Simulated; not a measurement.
# Ca3PbO: properties of a relaxed candidate, part 2 of 2

This session takes a relaxed cell of Ca3PbO and sets out to repeat the electronic structure at other levels of theory and fit an equation of state.

DFT PBE, scalar-relativistic, plane waves, PAW. Earlier steps stand in the parts before.

## 7. Point at V/V0 = 1.03

input.yaml

```yaml
crystal:
  lattice:
    - [4.922623646, 0.0, 0.0]
    - [0.0, 4.922623646, 0.0]
    - [0.0, 0.0, 4.922623646]
  atoms:
    - { symbol: Ca, position: [0.5, 0.0, 0.5] }
    - { symbol: Ca, position: [0.5, 0.5, 0.0] }
    - { symbol: Ca, position: [0.0, 0.5, 0.5] }
    - { symbol: Pb, position: [0.0, 0.0, 0.0] }
    - { symbol: O, position: [0.5, 0.5, 0.5] }
basis:
  ecutwfc: 420
kpoints:
  mp_grid: { grid: [8, 8, 8] }
hamiltonian:
  xc: pbe
scf:
  occupations: { method: gaussian, width: 0.1 }
output:
  forces: true
  stress: true
  eigenvalues: true
```

Started as:

```bash
$ dft run input.yaml --threads 1 --pin off --max-ram 2560MiB --backend cpu --events-out ev --progress --plain --runs-dir out
```

Log, shortened:

```text
[...]
SCF converged after 7 iterations
Free energy (F): -17929.716701 eV
[...]
E sigma→0 (E₀):  -17929.716281 eV
Entropy (-TS):   -0.000841 eV (-0.168 meV/atom)
Fermi energy:    9.257582 eV
[...]
--- Forces (eV/Å), atoms counted from 1 ---
  atom   1  Ca    -0.00000000    -0.00000000    -0.00000000
  atom   2  Ca    -0.00000000     0.00000000     0.00000000
  atom   3  Ca     0.00000000    -0.00000000     0.00000000
  atom   4  Pb    -0.00000000     0.00000000     0.00000000
  atom   5  O      0.00000000    -0.00000000    -0.00000000
[...]
--- Stress (GPa, compression-positive) ---
       -1.457439      -0.000000       0.000000
        0.000000      -1.457439      -0.000000
        0.000000      -0.000000      -1.457439
  P = ⅓ Tr σ = -1.4574 GPa (-14.574 kbar)
--- Band table (eV; the first three rows and the last of 35) ---
[...]
```

Run time: 14 s. Hardware: 1 thread of Arm Neoverse N1, shared host; peak memory 0.47 GiB.

## 8. Point at V/V0 = 0.94

input.yaml, as its differences from that of step 7:

```diff
@@ -2,5 +2,5 @@
   lattice:
-    - [4.922623646, 0.0, 0.0]
-    - [0.0, 4.922623646, 0.0]
-    - [0.0, 0.0, 4.922623646]
+    - [4.7748548764, 0.0, 0.0]
+    - [0.0, 4.7748548764, 0.0]
+    - [0.0, 0.0, 4.7748548764]
   atoms:
```

Started as:

```bash
$ dft run input.yaml --threads 1 --pin off --max-ram 2560MiB --backend cpu --events-out ev --progress --plain --runs-dir out
```

Log, shortened:

```text
Warning: RAYON_NUM_THREADS=1 ignored (pool sized by the plan → 1); use --threads N
[...]
[... 5 set-up lines as earlier in the session ...]
[...]
Crystal: 5 atoms, lattice volume = 108.863 Å³
[...]
  atom   2  Ca     0.00000000     0.00000000     0.00000000
  atom   3  Ca     0.00000000     0.00000000    -0.00000000
  atom   4  Pb    -0.00000000     0.00000000    -0.00000000
  atom   5  O     -0.00000000     0.00000000    -0.00000000
[...]
--- Stress (GPa, compression-positive) ---
        3.607623       0.000000       0.000000
       -0.000000       3.607623       0.000000
        0.000000      -0.000000       3.607623
  P = ⅓ Tr σ = 3.6076 GPa (36.076 kbar)
--- Band table (eV; the first three rows and the last of 35) ---
[...]
```

Wall time 11 s (1 thread of Arm Neoverse N1, shared host); peak memory 0.45 GiB.

## 9. Changed: same input

input.yaml, as its differences from that of step 8:

```diff
@@ -21,3 +21,3 @@
   forces: true
+  eigenvalues: true
   stress: true
-  eigenvalues: true
```

Started as:

```bash
$ dft run input.yaml --threads 1 --pin off --max-ram 2560MiB --backend cpu --events-out ev --progress --plain --runs-dir out
```

Log, shortened:

```text
Warning: RAYON_NUM_THREADS=1 ignored (pool sized by the plan → 1); use --threads N
[...]
[... 5 set-up lines as earlier in the session ...]
[...]
Crystal: 5 atoms, lattice volume = 108.863 Å³
[...]
  atom   2  Ca     0.00000000     0.00000000     0.00000000
  atom   3  Ca     0.00000000     0.00000000    -0.00000000
  atom   4  Pb    -0.00000000     0.00000000    -0.00000000
  atom   5  O     -0.00000000     0.00000000    -0.00000000
[...]
--- Stress (GPa, compression-positive) ---
        3.607623       0.000000       0.000000
       -0.000000       3.607623       0.000000
        0.000000      -0.000000       3.607623
  P = ⅓ Tr σ = 3.6076 GPa (36.076 kbar)
--- Band table (eV; the first three rows and the last of 35) ---
[...]
```

It took 11 s on 1 thread of Arm Neoverse N1, shared host; peak memory 0.45 GiB.

```csv
run,ending,energy change,pressure (GPa),gap (eV),force (eV/Å),cycles,time
step 8,converged,0,3.6,0.00,0.00,7,11 s
variant,converged,0.0 meV/atom,3.6,0.00,0.00,7,11 s
```

Energy and cycle count are those of the reference, so the change (incidental keys) left the result and the number of cycles as they were.

## 10. Point at V/V0 = 1.06

input.yaml, as its differences from that of step 8:

```diff
@@ -2,5 +2,5 @@
   lattice:
-    - [4.7748548764, 0.0, 0.0]
-    - [0.0, 4.7748548764, 0.0]
-    - [0.0, 0.0, 4.7748548764]
+    - [4.9699594695, 0.0, 0.0]
+    - [0.0, 4.9699594695, 0.0]
+    - [0.0, 0.0, 4.9699594695]
   atoms:
```

Started as:

```bash
$ dft run input.yaml --threads 1 --pin off --max-ram 2560MiB --backend cpu --events-out ev --progress --plain --runs-dir out
```

Log, shortened:

```text
Warning: RAYON_NUM_THREADS=1 ignored (pool sized by the plan → 1); use --threads N
[...]
[... 5 set-up lines as earlier in the session ...]
[...]
Crystal: 5 atoms, lattice volume = 122.760 Å³
[...]
  atom   2  Ca     0.00000000     0.00000000    -0.00000000
  atom   3  Ca     0.00000000     0.00000000     0.00000000
  atom   4  Pb    -0.00000000     0.00000000     0.00000000
  atom   5  O      0.00000000    -0.00000000    -0.00000000
[...]
--- Stress (GPa, compression-positive) ---
       -2.673856       0.000000       0.000000
        0.000000      -2.673856       0.000000
        0.000000       0.000000      -2.673856
  P = ⅓ Tr σ = -2.6739 GPa (-26.739 kbar)
--- Band table (eV; the first three rows and the last of 35) ---
[...]
```

Run time: 14 s. Hardware: 1 thread of Arm Neoverse N1, shared host; peak memory 0.47 GiB.

## 11. Changed: occupations.method tetrahedron, mixing.algorithm anderson, mixing.beta 0.5, mixing.ndim 2, width left out

input.yaml, as its differences from that of step 10:

```diff
@@ -18,6 +18,7 @@
 scf:
-  occupations: { method: gaussian, width: 0.1 }
+  occupations: { method: tetrahedron }
+  mixing: { algorithm: anderson, beta: 0.5, ndim: 2 }
 output:
   forces: true
+  eigenvalues: true
   stress: true
-  eigenvalues: true
```

Started as:

```bash
$ dft run input.yaml --threads 1 --pin off --max-ram 2560MiB --backend cpu --events-out ev --progress --plain --runs-dir out
```

Log, shortened:

```text
Warning: output.forces, output.stress, relax.cell or npt_langevin: where a Kohn–Sham band that disperses or a degenerate level is filled in part under the method tetrahedron, the forces or the stress that this run publishes need not agree with its energy (scf.occupations.method in the [...]
Warning: RAYON_NUM_THREADS=1 ignored (pool sized by the plan → 1); use --threads N
[...]
[... 3 set-up lines as earlier in the session ...]
[...]
E sigma→0 (E₀):  -17929.671003 eV
Fermi energy:    8.944601 eV
[...]
--- Forces (eV/Å), atoms counted from 1 ---
  atom   1  Ca     0.00000000    -0.00000000    -0.00000000
  atom   2  Ca     0.00000000    -0.00000000     0.00000000
  atom   3  Ca     0.00000000    -0.00000000     0.00000000
  atom   4  Pb    -0.00000000     0.00000000    -0.00000000
  atom   5  O      0.00000000     0.00000000     0.00000000
[...]
--- Stress (GPa, compression-positive) ---
       -2.676549       0.000000       0.000000
        0.000000      -2.676549       0.000000
        0.000000       0.000000      -2.676549
  P = ⅓ Tr σ = -2.6765 GPa (-26.765 kbar)
--- Band table (eV; the first three rows and the last of 35) ---
[...]
```

Run time: 16 s. Hardware: 1 thread of Arm Neoverse N1, shared host; peak memory 0.46 GiB.

```csv
run,ending,energy change,pressure (GPa),gap (eV),force (eV/Å),cycles,time
step 10,converged,0,-2.7,0.00,0.00,7,14 s
variant,converged,0.0 meV/atom (σ→0),-2.7,0.00,0.00,10,16 s
```

Changing the smearing and mixing leaves the energy as it was (0.0 meV/atom). Cost: 10 SCF cycles against 7.

## 12. Volume × 0.91

input.yaml, as its differences from that of step 10:

```diff
@@ -2,5 +2,5 @@
   lattice:
-    - [4.9699594695, 0.0, 0.0]
-    - [0.0, 4.9699594695, 0.0]
-    - [0.0, 0.0, 4.9699594695]
+    - [4.7235083714, 0.0, 0.0]
+    - [0.0, 4.7235083714, 0.0]
+    - [0.0, 0.0, 4.7235083714]
   atoms:
```

Started as:

```bash
$ dft run input.yaml --threads 1 --pin off --max-ram 2560MiB --backend cpu --events-out ev --progress --plain --runs-dir out
```

Log, shortened:

```text
[...]
SCF converged after 7 iterations
Free energy (F): -17929.557293 eV
[...]
E sigma→0 (E₀):  -17929.556948 eV
Entropy (-TS):   -0.000691 eV (-0.138 meV/atom)
Fermi energy:    10.694193 eV
[...]
--- Forces (eV/Å), atoms counted from 1 ---
  atom   1  Ca     0.00000000    -0.00000000    -0.00000000
  atom   2  Ca     0.00000000     0.00000000     0.00000000
  atom   3  Ca     0.00000000     0.00000000    -0.00000000
  atom   4  Pb    -0.00000000     0.00000000    -0.00000000
  atom   5  O      0.00000000    -0.00000000     0.00000000
[...]
--- Stress (GPa, compression-positive) ---
        5.918861       0.000000       0.000000
        0.000000       5.918861       0.000000
        0.000000       0.000000       5.918861
  P = ⅓ Tr σ = 5.9189 GPa (59.189 kbar)
--- Band table (eV; the first three rows and the last of 35) ---
[...]
```

It took 10 s on 1 thread of Arm Neoverse N1, shared host; peak memory 0.45 GiB.

## 13. Variant: ecutwfc 800 eV, ecutrho_ratio 8, occupations.method cold

input.yaml, as its differences from that of step 12:

```diff
@@ -12,3 +12,4 @@
 basis:
-  ecutwfc: 420
+  ecutwfc: "800 eV"
+  ecutrho_ratio: 8
 kpoints:
@@ -18,6 +19,6 @@
 scf:
-  occupations: { method: gaussian, width: 0.1 }
+  occupations: { method: cold, width: 0.1 }
 output:
   forces: true
+  eigenvalues: true
   stress: true
-  eigenvalues: true
```

Started as:

```bash
$ dft run input.yaml --threads 1 --pin off --max-ram 2560MiB --backend cpu --events-out ev --progress --plain --runs-dir out
```

Log, shortened:

```text
Warning: RAYON_NUM_THREADS=1 ignored (pool sized by the plan → 1); use --threads N
[...]
[... 5 set-up lines as earlier in the session ...]
[...]
Crystal: 5 atoms, lattice volume = 105.389 Å³
[...]
  atom   2  Ca     0.00000000     0.00000000     0.00000000
  atom   3  Ca     0.00000000     0.00000000     0.00000000
  atom   4  Pb    -0.00000000    -0.00000000    -0.00000000
  atom   5  O      0.00000000     0.00000000     0.00000000
[...]
--- Stress (GPa, compression-positive) ---
        5.919802       0.000000       0.000000
        0.000000       5.919802       0.000000
        0.000000       0.000000       5.919802
  P = ⅓ Tr σ = 5.9198 GPa (59.198 kbar)
--- Band table (eV; the first three rows and the last of 35) ---
[...]
```

Wall time 27 s (1 thread of Arm Neoverse N1, shared host); peak memory 0.79 GiB.

```csv
run,ending,energy change,pressure (GPa),gap (eV),force (eV/Å),cycles,time
step 12,converged,0,5.9,0.00,0.00,7,10 s
variant,converged,-1.5 meV/atom (σ→0),5.9,0.00,0.00,7,27 s
```

Changing the cutoff, numerical grids and smearing moves the energy by -1.5 meV/atom (σ→0 values). More than one kind of setting changed, and this run alone doesn't tell their shares apart. Cost: 27 s against 10 s.

## 14. The cell scaled to 1.10 of its volume

input.yaml, as its differences from that of step 12:

```diff
@@ -2,5 +2,5 @@
   lattice:
-    - [4.7235083714, 0.0, 0.0]
-    - [0.0, 4.7235083714, 0.0]
-    - [0.0, 0.0, 4.7235083714]
+    - [5.0317044099, 0.0, 0.0]
+    - [0.0, 5.0317044099, 0.0]
+    - [0.0, 0.0, 5.0317044099]
   atoms:
```

Started as:

```bash
$ dft run input.yaml --threads 1 --pin off --max-ram 2560MiB --backend cpu --events-out ev --progress --plain --runs-dir out
```

Log, shortened:

```text
[...]
SCF converged after 7 iterations
Free energy (F): -17929.574081 eV
[...]
E sigma→0 (E₀):  -17929.573714 eV
Entropy (-TS):   -0.000734 eV (-0.147 meV/atom)
Fermi energy:    8.545476 eV
[...]
--- Forces (eV/Å), atoms counted from 1 ---
  atom   1  Ca     0.00000000    -0.00000000     0.00000000
  atom   2  Ca     0.00000000    -0.00000000    -0.00000000
  atom   3  Ca     0.00000000     0.00000000    -0.00000000
  atom   4  Pb    -0.00000000     0.00000000    -0.00000000
  atom   5  O      0.00000000    -0.00000000    -0.00000000
[...]
--- Stress (GPa, compression-positive) ---
       -4.022123       0.000000       0.000000
        0.000000      -4.022123       0.000000
        0.000000       0.000000      -4.022123
  P = ⅓ Tr σ = -4.0221 GPa (-40.221 kbar)
--- Band table (eV; the first three rows and the last of 35) ---
[...]
```

It took 14 s on 1 thread of Arm Neoverse N1, shared host; peak memory 0.47 GiB.

## 15. Variant: mp_grid.grid [3, 3, 3]

input.yaml, as its differences from that of step 14:

```diff
@@ -14,3 +14,3 @@
 kpoints:
-  mp_grid: { grid: [8, 8, 8] }
+  mp_grid: { grid: [3, 3, 3] }
 hamiltonian:
@@ -21,3 +21,3 @@
   forces: true
+  eigenvalues: true
   stress: true
-  eigenvalues: true
```

Started as:

```bash
$ dft run input.yaml --threads 1 --pin off --max-ram 2560MiB --backend cpu --events-out ev --progress --plain --runs-dir out
```

Log, shortened:

```text
Warning: RAYON_NUM_THREADS=1 ignored (pool sized by the plan → 1); use --threads N
[...]
[... 5 set-up lines as earlier in the session ...]
[...]
Crystal: 5 atoms, lattice volume = 127.393 Å³
[...]
  atom   1  Ca    -0.00000000    -0.00000000    -0.00000000
  atom   2  Ca     0.00000000     0.00000000     0.00000000
  atom   3  Ca     0.00000000     0.00000000    -0.00000000
  atom   4  Pb    -0.00000000     0.00000000     0.00000000
  atom   5  O      0.00000000    -0.00000000     0.00000000
[...]
--- Stress (GPa, compression-positive) ---
       -4.169015      -0.000000       0.000000
       -0.000000      -4.169015       0.000000
        0.000000       0.000000      -4.169015
  P = ⅓ Tr σ = -4.1690 GPa (-41.690 kbar)
--- Band table (eV) ---
[...]
```

Wall time 2.6 s (1 thread of Arm Neoverse N1, shared host); peak memory 0.39 GiB.

```csv
run,ending,energy change,pressure (GPa),gap (eV),force (eV/Å),cycles,time
step 14,converged,0,-4.0,0.03,0.00,7,14 s
variant,converged,+35.1 meV/atom,-4.2,0.03,0.00,8,2.6 s
```

Changing the k-point mesh moves the energy by +35.1 meV/atom. The energy is not variational in the mesh, so the sign tells nothing. Cost: 8 SCF cycles against 7, 2.6 s against 14 s. The variant is not converged in its settings.

## 16. Volume × 0.88

input.yaml, as its differences from that of step 14:

```diff
@@ -2,5 +2,5 @@
   lattice:
-    - [5.0317044099, 0.0, 0.0]
-    - [0.0, 5.0317044099, 0.0]
-    - [0.0, 0.0, 5.0317044099]
+    - [4.6710206006, 0.0, 0.0]
+    - [0.0, 4.6710206006, 0.0]
+    - [0.0, 0.0, 4.6710206006]
   atoms:
```

Started as:

```bash
$ dft run input.yaml --threads 1 --pin off --max-ram 2560MiB --backend cpu --events-out ev --progress --plain --runs-dir out
```

Log, shortened:

```text
[...]
SCF converged after 7 iterations
Free energy (F): -17929.400253 eV
[...]
E sigma→0 (E₀):  -17929.399917 eV
Entropy (-TS):   -0.000672 eV (-0.134 meV/atom)
Fermi energy:    11.101596 eV
[...]
--- Forces (eV/Å), atoms counted from 1 ---
  atom   1  Ca     0.00000000    -0.00000000     0.00000000
  atom   2  Ca    -0.00000000     0.00000000     0.00000000
  atom   3  Ca     0.00000000     0.00000000     0.00000000
  atom   4  Pb    -0.00000000     0.00000000    -0.00000000
  atom   5  O      0.00000000    -0.00000000    -0.00000000
[...]
--- Stress (GPa, compression-positive) ---
        8.641750       0.000000       0.000000
       -0.000000       8.641750       0.000000
        0.000000       0.000000       8.641750
  P = ⅓ Tr σ = 8.6418 GPa (86.418 kbar)
--- Band table (eV; the first three rows and the last of 35) ---
[...]
```

It took 10 s on 1 thread of Arm Neoverse N1, shared host; peak memory 0.45 GiB.

## 17. Changing settings: preconditioner local_kerker

input.yaml, as its differences from that of step 16:

```diff
@@ -19,5 +19,6 @@
   occupations: { method: gaussian, width: 0.1 }
+  mixing: { preconditioner: local_kerker }
 output:
   forces: true
+  eigenvalues: true
   stress: true
-  eigenvalues: true
```

Started as:

```bash
$ dft run input.yaml --threads 1 --pin off --max-ram 2560MiB --backend cpu --events-out ev --progress --plain --runs-dir out
```

Log, shortened:

```text
Warning: RAYON_NUM_THREADS=1 ignored (pool sized by the plan → 1); use --threads N
[...]
[... 5 set-up lines as earlier in the session ...]
[...]
Crystal: 5 atoms, lattice volume = 101.914 Å³
[...]
  atom   2  Ca     0.00000000     0.00000000     0.00000000
  atom   3  Ca     0.00000000     0.00000000     0.00000000
  atom   4  Pb    -0.00000000     0.00000000     0.00000000
  atom   5  O      0.00000000     0.00000000     0.00000000
[...]
--- Stress (GPa, compression-positive) ---
        8.641704      -0.000000       0.000000
        0.000000       8.641704       0.000000
        0.000000       0.000000       8.641704
  P = ⅓ Tr σ = 8.6417 GPa (86.417 kbar)
--- Band table (eV; the first three rows and the last of 35) ---
[...]
```

Run time: 9.5 s. Hardware: 1 thread of Arm Neoverse N1, shared host; peak memory 0.44 GiB.

```csv
run,ending,energy change,pressure (GPa),gap (eV),force (eV/Å),cycles,time
step 16,converged,0,8.6,0.00,0.00,7,10 s
variant,converged,0.0 meV/atom,8.6,0.00,0.00,6,9.5 s
```

With the changed mixing the energy agrees within 0.5 meV/atom. Cost: 6 SCF cycles against 7.

## 18. Equation of state

```csv
volume (Å³/atom),energy above the lowest point (meV/atom),pressure (GPa),gap on the mesh (eV)
20.383,66.6,8.64,0.00
21.078,35.2,5.92,0.00
21.773,14.7,3.61,0.00
22.467,3.4,1.64,0.00
23.162,0.0,-0.03,0.00
23.857,3.3,-1.46,0.00
24.552,12.3,-2.67,0.00
25.479,31.8,-4.02,0.03
```

## 19. Summary of results

This closing draws on all 2 parts.

| quantity | value |
| --- | --- |
| gap (r2SCAN) | 0.22 eV, direct on the path |
| Bader charges (r2SCAN) | Ca +1.37, Pb -2.53, O -1.58 e |
| gap over the zone (r2SCAN) | 0.22 eV, direct |
| valence top, conduction bottom (fractional k) (r2SCAN) | (0.000, 0.000, 0.000), (0.000, 0.000, 0.000) |
| hole masses (r2SCAN) | 0.02 to 0.30 m0 along the directions sampled |
| electron masses (r2SCAN) | 0.03 to 0.87 m0 along the directions sampled |
| equilibrium volume of the fit | 23.15 Å³/atom |
| bulk modulus | 52 GPa |
| its pressure derivative | 4.3 |

The gap runs from none (metal) with PBE to 0.22 eV with r2SCAN. At this fixed cell r2SCAN gives -1.3 GPa, so it would relax to a smaller volume. The fit puts the minimum at 23.15 Å³/atom with B = 52 GPa and B' = 4.3. Spin-orbit coupling is left out, which matters for the bands of Pb.
